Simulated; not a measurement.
# MgIn2N2: how the settings move a single-point run

Question: which choices in the input matter for MgIn2N2?

Computed with an electronic-structure code (reference: DFT, PBE, plane waves, PAW, unless a step's input says otherwise).

2 further runs of the same task are left out: 2 that didn't finish. Runs told in other sessions of the task aren't counted.

### 1 The starting structure

It takes space group R-3m (No. 166, trigonal). Conventional cell: a = 3.305 Å, b = 3.305 Å, c = 23.080 Å, α = 90.00°, β = 90.00°, γ = 120.00°. Mg (site symmetry -3m) has 6 N at 2.31 Å in its first shell of neighbours. In (site symmetry 3m) is surrounded by 3 N at 2.22 Å. N (site symmetry 3m) has 3 In at 2.22 Å and 3 Mg at 2.31 Å in its first shell of neighbours.

Coordinates:

```
Mg In N
1.0
     1.65261    0.95413    7.69350
    -1.65261    0.95413    7.69350
     0.00000   -1.90827    7.69350
Mg In N
1 2 2
Direct
  0.00000 0.00000 0.00000
  0.43915 0.43915 0.43915
  0.56085 0.56085 0.56085
  0.27686 0.27686 0.27686
  0.72314 0.72314 0.72314
```

### 2 Reference

input.yaml

```yaml
crystal:
  lattice:
    - [1.652608636, 0.9541340409, 7.6934971924]
    - [-1.652608636, 0.9541340409, 7.6934971924]
    - [0.0, -1.9082680818, 7.6934971924]
  atoms:
    - { symbol: Mg, position: [0.0, 0.0, 0.0] }
    - { symbol: In, position: [0.4391451762, 0.4391451762, 0.4391451762] }
    - { symbol: In, position: [0.5608548238, 0.5608548238, 0.5608548238] }
    - { symbol: "N", position: [0.2768625334, 0.2768625334, 0.2768625334] }
    - { symbol: "N", position: [0.7231374666, 0.7231374666, 0.7231374666] }
kpoints:
  mp_grid: { grid: [6, 6, 6] }
hamiltonian:
  xc: pbe
scf:
  occupations: { method: fixed }
  n_extra_bands: 5
output:
  forces: true
  stress: true
  eigenvalues: true
```

On the command line:

```
dft run input.yaml --threads 4 --pin off --max-ram 4608MiB --backend cpu --events-out ev --progress --plain --runs-dir out
```

Excerpt of the output:

```text
[...]
Basis set: ecut = 420 eV, 1441 PW (Γ), FFT grids on a1−a3, a2−a3, a3, exchange–correlation on 48×48×108 points (8 copies of the dense FFT grid, shifted against one another)
[...]
k-points: 32 of 216
[...]
SCF iter   1: F=—  HF=-13888.199213 eV  |F-HF|=—  |Δ(HF+E_count)|=         —  Δρ=1.67e-3  dr2=2.65e-3  ethr=1.77e-3  ⟨swp⟩=4.7  Hψ=3599  notcnv=0  defer=95
preconditioner: auto → Resta (q_TF=auto, 2.527 Å⁻¹)  ε∞=4.3  [insulator: Δε(μ)=0.286 eV  Ē_g=14.740 eV  n_scr=24 (ndim 8)  ℏωp=26.8 eV  f_vac=0.000  ε∞_Penn≈4.3]
SCF iter   2: F=—  HF=-13888.198954 eV  |F-HF|=—  |Δ(HF+E_count)|=   2.59e-4  Δρ=9.78e-4  dr2=9.24e-4  ethr=5.76e-6  ⟨swp⟩=2.0  Hψ=1900  notcnv=0  defer=96
[...]
SCF iter   5: F=—  HF=-13888.198937 eV  |F-HF|=—  |Δ(HF+E_count)|=   6.60e-7  Δρ=6.18e-5  dr2=3.66e-6  ethr=2.38e-8  ⟨swp⟩=2.0  Hψ=1568  notcnv=0  defer=44
SCF iter   6: F=-13888.198937 eV  HF=-13888.198937 eV  |F-HF|=4.63e-8  |Δ(HF+E_count)|=   3.58e-7  Δρ=1.43e-5  dr2=8.83e-8  ethr=2.17e-10  ⟨swp⟩=9.6  Hψ=5299  notcnv=0
[...]
SCF converged after 6 iterations
Free energy (F): -13888.198937 eV
[...]
E sigma→0 (E₀):  -13888.198937 eV
Fermi energy:    10.371604 eV
[...]
  P = ⅓ Tr σ = 3.4771 GPa (34.771 kbar)
[...]
```

Wall time 2.5 s (4 threads of Intel Xeon at 2.50GHz (Skylake/Cascade Lake), shared host); peak memory 0.42 GiB.

### 3 Changing settings: xc pbesol

input.yaml: that of step 2 with these lines changed.

```diff
@@ -14,3 +14,3 @@
 hamiltonian:
-  xc: pbe
+  xc: pbesol
 scf:
```

On the command line:

```
dft run input.yaml --threads 4 --pin off --max-ram 4608MiB --backend cpu --events-out ev --progress --plain --runs-dir out
```

The log of the run:

```text
Warning: RAYON_NUM_THREADS=4 ignored (pool sized by the plan → 4); use --threads N
basis.fft_grid_basis auto: the FFT boxes are laid along the combinations [[1, 0, -1], [0, 1, -1], [0, 0, 1]] of the cell's own vectors, 3.305, 3.305 and 7.927 Å long. The dense box has 24×24×54 points. Along the cell's own vectors, as sized, it would have 54×54×54, 5.06 times as many. Of the 12 symmetry operations that the crystal satisfies within crystal.symmetry.tolerance (time reversal apart; of a slab, those that keep its plane) the dense box along the cell's own vectors carries 12, and the one as laid loses 8 of those. basis.fft_grid_basis: typed keeps the cell's own vectors: state it where this run's energies or levels are differenced outside the engine with another run's, or held beside a run that keeps those vectors.
scf.n_extra_bands = 5 over 23 filled bands (N_el = 46.0): the run solves 28 bands
Engine: dft, x86_64-unknown-linux-gnu
Pseudopotentials: kind: paw
Pseudopotential: Mg, paw, valence charge 10, recommended cutoff 420 eV (normal), Mg.paw
Pseudopotential: In, paw, valence charge 13, recommended cutoff 420 eV (normal), In.paw
Pseudopotential: N, paw, valence charge 5, recommended cutoff 420 eV (normal), N.paw
Functional definition: PBEsol
  exchange = pbesol_x
  correlation = pbesol_c
Crystal: 5 atoms, lattice volume = 72.787 Å³
Basis set: ecut = 420 eV, 1441 PW (Γ), FFT grids on a1−a3, a2−a3, a3, exchange–correlation on 48×48×108 points (8 copies of the dense FFT grid, shifted against one another)
Bands: 28, of which v1, the nominal top of the filled ones, is band 23 counted from 1 (22 counted from 0)
Symmetry: 12 space group operations
Space group: R-3m (ITA 166), of the structure as read, at distance tolerance 4.2e-5 Å
k-points: 32 of 216
Non-local potential: Mg, projectors of the file, l = 0: 3, l = 1: 2, l = 2: 1
Non-local potential: In, projectors of the file, l = 0: 2, l = 1: 2, l = 2: 2, l = 3: 2
Non-local potential: N, projectors of the file, l = 0: 2, l = 1: 2, l = 2: 1
PAW form: soft (Blöchl's): semilocal exchange-correlation on the pseudo side does not see the compensation charge
PAW frozen core: Mg, regenerated for the run's functional, and the local potential with it (the file was generated under x = pbe(κ = 0.804, μ = 0.2195149727645171), c = pbe(β = 0.06672455060314922))
PAW frozen core: In, regenerated for the run's functional, and the local potential with it (the file was generated under x = pbe(κ = 0.804, μ = 0.2195149727645171), c = pbe(β = 0.06672455060314922))
PAW frozen core: N, regenerated for the run's functional, and the local potential with it (the file was generated under x = pbe(κ = 0.804, μ = 0.2195149727645171), c = pbe(β = 0.06672455060314922))
PAW one-centre angular grid: Mg, 110 points (default); XC on 64 Gauss nodes
PAW one-centre angular grid: In, 590 points (default); XC on 64 Gauss nodes
PAW one-centre angular grid: N, 110 points (default); XC on 64 Gauss nodes
Initial density: superposition of atomic densities (neutral atoms: chi_scale 0, normalization atom), corrected by the library's trained network
Initial wavefunctions: pseudopotential atomic-orbital guess
Functional: x = pbesol(κ = 0.804, μ = 0.12345679012345678), c = pbesol(β = 0.046)
SCF iter   1: F=—  HF=-13721.129915 eV  |F-HF|=—  |Δ(HF+E_count)|=         —  Δρ=1.13e-2  dr2=1.05e-1  ethr=1.77e-3  ⟨swp⟩=4.7  Hψ=3588  notcnv=0  defer=96
preconditioner: auto → Resta (q_TF=auto, 2.527 Å⁻¹)  ε∞=4.4  [insulator: Δε(μ)=0.182 eV  Ē_g=14.612 eV  n_scr=24 (ndim 8)  ℏωp=26.8 eV  f_vac=0.000  ε∞_Penn≈4.4]
SCF iter   2: F=—  HF=-13721.106016 eV  |F-HF|=—  |Δ(HF+E_count)|=   2.39e-2  Δρ=2.39e-3  dr2=6.25e-3  ethr=2.28e-4  ⟨swp⟩=2.0  Hψ=1356  notcnv=0  defer=96
SCF iter   3: F=—  HF=-13721.104905 eV  |F-HF|=—  |Δ(HF+E_count)|=   1.11e-3  Δρ=1.03e-3  dr2=9.26e-4  ethr=1.36e-5  ⟨swp⟩=2.4  Hψ=1254  notcnv=0  defer=96
SCF iter   4: F=—  HF=-13721.104705 eV  |F-HF|=—  |Δ(HF+E_count)|=   2.00e-4  Δρ=2.86e-4  dr2=7.52e-5  ethr=2.01e-6  ⟨swp⟩=3.0  Hψ=1533  notcnv=0  defer=94
SCF iter   5: F=—  HF=-13721.104694 eV  |F-HF|=—  |Δ(HF+E_count)|=   1.12e-5  Δρ=4.76e-5  dr2=2.41e-6  ethr=1.63e-7  ⟨swp⟩=2.5  Hψ=1287  notcnv=0  defer=37
SCF iter   6: F=—  HF=-13721.104694 eV  |F-HF|=—  |Δ(HF+E_count)|=   2.18e-7  Δρ=1.25e-5  dr2=1.19e-7  ethr=5.23e-9  ⟨swp⟩=2.9  Hψ=1649  notcnv=0  defer=37
SCF iter   7: F=-13721.104694 eV  HF=-13721.104694 eV  |F-HF|=6.64e-10  |Δ(HF+E_count)|=   1.61e-8  Δρ=2.66e-6  dr2=5.09e-9  ethr=2.17e-10  ⟨swp⟩=9.9  Hψ=4656  notcnv=0
SCF 1 converged in 7 iterations: F = -13721.104694 eV  dr2 = 5.09e-9
SCF converged after 7 iterations
Free energy (F): -13721.104694 eV
Harris-Foulkes:  -13721.104694 eV  (|F-HF|=6.64e-10)
Internal energy: -13721.104694 eV  (E = F + TS)
E sigma→0 (E₀):  -13721.104694 eV
Fermi energy:    10.226059 eV
--- Per-component energies (eV) ---
  E_band       = -288.366667
  E_kinetic    = 823.863374
  E_local      = -3886.647231  (includes V_loc(G=0)·N_el)
  E_nonlocal   = 925.698934
  E_hartree    = 1456.534712
  E_xc         = -575.628603
  E_vxc        = -390.497007  (∫ρ·V_xc dr)
  E_paw        = -8696.128630  (= ΣΔE_a)
  E_vpaw       = -673.853442  (= ΣTr[D̂ρ^β])
  E_aug_tail   = 0.000221  (compensation charges beyond the density's cutoff)
  E_ewald      = -3769.384336
  E_core_change = 0.586865  (= ΣΔE_core)
  E_smearing   = -0.000000  (= −TS)
  E_closure    = 0.000000  (closes the sum)
  Σ components = -13721.104694   (vs F -13721.104694, Δ=0.00e0)
--- Forces (eV/Å), atoms counted from 1 ---
  atom   1  Mg    -0.00000000    -0.00000000    -0.00000000
  atom   2  In    -0.00000000     0.00000000     0.07169896
  atom   3  In     0.00000000    -0.00000000    -0.07169896
  atom   4  N      0.00000000     0.00000000     0.01689634
  atom   5  N      0.00000000    -0.00000000    -0.01689634
  max |Σ_I F_I| component: 4.63e-18 eV/Å
--- Stress (GPa, compression-positive) ---
       -0.877213       0.000000       0.000000
        0.000000      -0.877213       0.000000
        0.000000       0.000000      -0.990032
  P = ⅓ Tr σ = -0.9148 GPa (-9.148 kbar)
--- Band table (eV; the first three rows and the last of 32) ---
  k-point 0: bands = ["-63.8410", "-30.8169", "-30.7660", "-30.7660", "-4.4725", "-4.0216", "-3.7155", "-3.5269", "-3.5269", "-3.5061", "-3.5061", "-3.3372", "-3.3372", "-3.1486", "-3.1486", "-2.9630", "3.1011", "6.9409", "7.9756", "9.6130", "9.6130", "9.8990", "9.8990", "12.3113", "13.3263", "15.8807", "19.2479", "19.2479"]
  k-point 1: bands = ["-63.8407", "-30.8161", "-30.7707", "-30.7671", "-4.4915", "-4.1998", "-3.7038", "-3.4502", "-3.4497", "-3.4344", "-3.4032", "-3.3289", "-3.1985", "-3.1611", "-3.1027", "-2.5552", "3.5808", "6.5770", "7.7508", "8.8468", "9.1110", "9.3134", "9.6333", "12.6744", "14.6270", "16.4607", "17.0440", "18.5808"]
  k-point 2: bands = ["-63.8401", "-30.8145", "-30.7801", "-30.7694", "-4.5814", "-4.4607", "-3.6380", "-3.5357", "-3.4376", "-3.4090", "-3.2796", "-3.1963", "-3.1563", "-3.0459", "-2.1765", "-1.7379", "4.7257", "5.2474", "6.2021", "8.3238", "8.7808", "9.1025", "9.5494", "12.7506", "13.5530", "15.0875", "17.2322", "17.5653"]
  k-point 31: bands = ["-63.8411", "-30.8169", "-30.7660", "-30.7660", "-4.4370", "-4.1118", "-3.5262", "-3.5262", "-3.5073", "-3.5073", "-3.4643", "-3.3381", "-3.3381", "-3.2132", "-3.1471", "-3.1471", "3.6777", "5.4141", "9.5865", "9.5865", "9.9244", "9.9244", "10.2261", "10.4867", "13.6507", "16.4393", "19.5564", "19.5564"]
```

It took 3.1 s on 4 threads of Intel Xeon at 2.50GHz (Skylake/Cascade Lake), shared host; peak memory 0.42 GiB.

A change of functional puts the total energy on another scale; the pressure goes from 3.5 to -0.9 GPa, the gap on the mesh goes from 0.29 to 0.26 eV and the largest force goes from 0.22 to 0.07 eV/Å. At this fixed cell a lower pressure means that this functional prefers a smaller volume than the reference.

### 4 Changing settings: dispersion d3bj

input.yaml: that of step 2 with these lines changed.

```diff
@@ -15,2 +15,3 @@
   xc: pbe
+  dispersion: d3bj
 scf:
```

On the command line:

```
dft run input.yaml --threads 4 --pin off --max-ram 4608MiB --backend cpu --events-out ev --progress --plain --runs-dir out
```

The log of the run:

```text
Warning: RAYON_NUM_THREADS=4 ignored (pool sized by the plan → 4); use --threads N
basis.fft_grid_basis auto: the FFT boxes are laid along the combinations [[1, 0, -1], [0, 1, -1], [0, 0, 1]] of the cell's own vectors, 3.305, 3.305 and 7.927 Å long. The dense box has 24×24×54 points. Along the cell's own vectors, as sized, it would have 54×54×54, 5.06 times as many. Of the 12 symmetry operations that the crystal satisfies within crystal.symmetry.tolerance (time reversal apart; of a slab, those that keep its plane) the dense box along the cell's own vectors carries 12, and the one as laid loses 8 of those. basis.fft_grid_basis: typed keeps the cell's own vectors: state it where this run's energies or levels are differenced outside the engine with another run's, or held beside a run that keeps those vectors.
scf.n_extra_bands = 5 over 23 filled bands (N_el = 46.0): the run solves 28 bands
[... 5 set-up lines as earlier in the session ...]
Functional definition: PBE
  parameter kappa = 0.804
  parameter beta = 0.06672455060314922
  exchange = pbe_x(kappa = kappa, mu = beta*pi^2/3)
  correlation = pbe_c(beta = beta)
Crystal: 5 atoms, lattice volume = 72.787 Å³
Basis set: ecut = 420 eV, 1441 PW (Γ), FFT grids on a1−a3, a2−a3, a3, exchange–correlation on 48×48×108 points (8 copies of the dense FFT grid, shifted against one another)
Bands: 28, of which v1, the nominal top of the filled ones, is band 23 counted from 1 (22 counted from 0)
[... 2 set-up lines as earlier in the session ...]
k-points: 32 of 216
[... 9 set-up lines as earlier in the session ...]
Functional: x = pbe(κ = 0.804, μ = 0.2195149727645171), c = pbe(β = 0.06672455060314922)
SCF iter   1: F=—  HF=-13889.725521 eV  |F-HF|=—  |Δ(HF+E_count)|=         —  Δρ=1.67e-3  dr2=2.65e-3  ethr=1.77e-3  ⟨swp⟩=4.7  Hψ=3599  notcnv=0  defer=95
preconditioner: auto → Resta (q_TF=auto, 2.527 Å⁻¹)  ε∞=4.3  [insulator: Δε(μ)=0.286 eV  Ē_g=14.740 eV  n_scr=24 (ndim 8)  ℏωp=26.8 eV  f_vac=0.000  ε∞_Penn≈4.3]
SCF iter   2: F=—  HF=-13889.725262 eV  |F-HF|=—  |Δ(HF+E_count)|=   2.59e-4  Δρ=9.78e-4  dr2=9.24e-4  ethr=5.76e-6  ⟨swp⟩=2.0  Hψ=1900  notcnv=0  defer=96
SCF iter   3: F=—  HF=-13889.725260 eV  |F-HF|=—  |Δ(HF+E_count)|=   1.17e-6  Δρ=2.77e-4  dr2=7.39e-5  ethr=2.01e-6  ⟨swp⟩=2.0  Hψ=1152  notcnv=0  defer=96
SCF iter   4: F=—  HF=-13889.725244 eV  |F-HF|=—  |Δ(HF+E_count)|=   1.69e-5  Δρ=1.00e-4  dr2=1.09e-5  ethr=1.61e-7  ⟨swp⟩=2.0  Hψ=1600  notcnv=0  defer=46
SCF iter   5: F=—  HF=-13889.725244 eV  |F-HF|=—  |Δ(HF+E_count)|=   6.60e-7  Δρ=6.18e-5  dr2=3.66e-6  ethr=2.38e-8  ⟨swp⟩=2.0  Hψ=1568  notcnv=0  defer=44
SCF iter   6: F=-13889.725244 eV  HF=-13889.725244 eV  |F-HF|=4.63e-8  |Δ(HF+E_count)|=   3.58e-7  Δρ=1.43e-5  dr2=8.83e-8  ethr=2.17e-10  ⟨swp⟩=9.6  Hψ=5299  notcnv=0
SCF 1 converged in 6 iterations: F = -13889.725244 eV  dr2 = 8.83e-8
SCF converged after 6 iterations
Free energy (F): -13889.725244 eV
Harris-Foulkes:  -13889.725244 eV  (|F-HF|=4.63e-8)
Internal energy: -13889.725244 eV  (E = F + TS)
E sigma→0 (E₀):  -13889.725244 eV
Fermi energy:    10.371604 eV
--- Per-component energies (eV) ---
  E_band       = -285.294426
  E_kinetic    = 825.033212
  E_local      = -3887.232993  (includes V_loc(G=0)·N_el)
  E_nonlocal   = 922.598361
  E_hartree    = 1460.787847
  E_xc         = -581.116465
  E_vxc        = -390.892904  (∫ρ·V_xc dr)
  E_paw        = -8858.884790  (= ΣΔE_a)
  E_vpaw       = -676.380661  (= ΣTr[D̂ρ^β])
  E_aug_tail   = 0.000227  (compensation charges beyond the density's cutoff)
  E_ewald      = -3769.384336
  E_disp       = -1.526307  (pairwise vdW)
  E_smearing   = -0.000000  (= −TS)
  E_closure    = -0.000000  (closes the sum)
  Σ components = -13889.725244   (vs F -13889.725244, Δ=0.00e0)
--- Forces (eV/Å), atoms counted from 1 ---
  atom   1  Mg    -0.00000000    -0.00000000    -0.00000000
  atom   2  In     0.00000000     0.00000000     0.19818926
  atom   3  In     0.00000000    -0.00000000    -0.19818926
  atom   4  N      0.00000000     0.00000000     0.21035641
  atom   5  N     -0.00000000    -0.00000000    -0.21035641
  max |Σ_I F_I| component: 4.63e-18 eV/Å
--- Stress (GPa, compression-positive) ---
        0.096952       0.000000       0.000000
        0.000000       0.096952       0.000000
        0.000000       0.000000      -0.080796
  P = ⅓ Tr σ = 0.0377 GPa (0.377 kbar)
--- Band table (eV; the first three rows and the last of 32) ---
  k-point 0: bands = ["-64.1404", "-30.9256", "-30.8747", "-30.8747", "-4.3500", "-3.9117", "-3.6315", "-3.4501", "-3.4501", "-3.4286", "-3.4286", "-3.2642", "-3.2642", "-3.0754", "-3.0754", "-2.8796", "3.2774", "7.1058", "8.1448", "9.7620", "9.7620", "10.0451", "10.0451", "12.4815", "13.5247", "16.1137", "19.4637", "19.4637"]
  k-point 1: bands = ["-64.1401", "-30.9249", "-30.8793", "-30.8758", "-4.3819", "-4.1003", "-3.6242", "-3.3738", "-3.3724", "-3.3582", "-3.3269", "-3.2569", "-3.1232", "-3.0879", "-3.0130", "-2.4690", "3.7563", "6.7471", "7.9175", "9.0099", "9.2713", "9.4669", "9.7830", "12.8413", "14.8199", "16.6849", "17.2524", "18.8121"]
  k-point 2: bands = ["-64.1395", "-30.9234", "-30.8883", "-30.8780", "-4.4845", "-4.3670", "-3.5599", "-3.4586", "-3.3605", "-3.3330", "-3.2034", "-3.1261", "-3.0858", "-2.9728", "-2.0877", "-1.6585", "4.8986", "5.4412", "6.3902", "8.4914", "8.9412", "9.2591", "9.7027", "12.9381", "13.7360", "15.3081", "17.4659", "17.7736"]
  k-point 31: bands = ["-64.1404", "-30.9256", "-30.8747", "-30.8747", "-4.3153", "-4.0078", "-3.4494", "-3.4494", "-3.4298", "-3.4298", "-3.3699", "-3.2650", "-3.2650", "-3.1307", "-3.0739", "-3.0739", "3.8355", "5.6048", "9.7360", "9.7360", "10.0701", "10.0701", "10.3716", "10.6643", "13.8740", "16.6397", "19.7630", "19.7630"]
```

Run time: 2.8 s. Hardware: 4 threads of Intel Xeon at 2.50GHz (Skylake/Cascade Lake), shared host; peak memory 0.42 GiB.

The energy moves by -305.3 meV/atom, nearly all of it the dispersion term itself (-305.3 meV/atom); that offset belongs to the model and is no gain or loss of stability; the pressure goes from 3.5 to 0.0 GPa.

(Continued in part 2 of 2.)
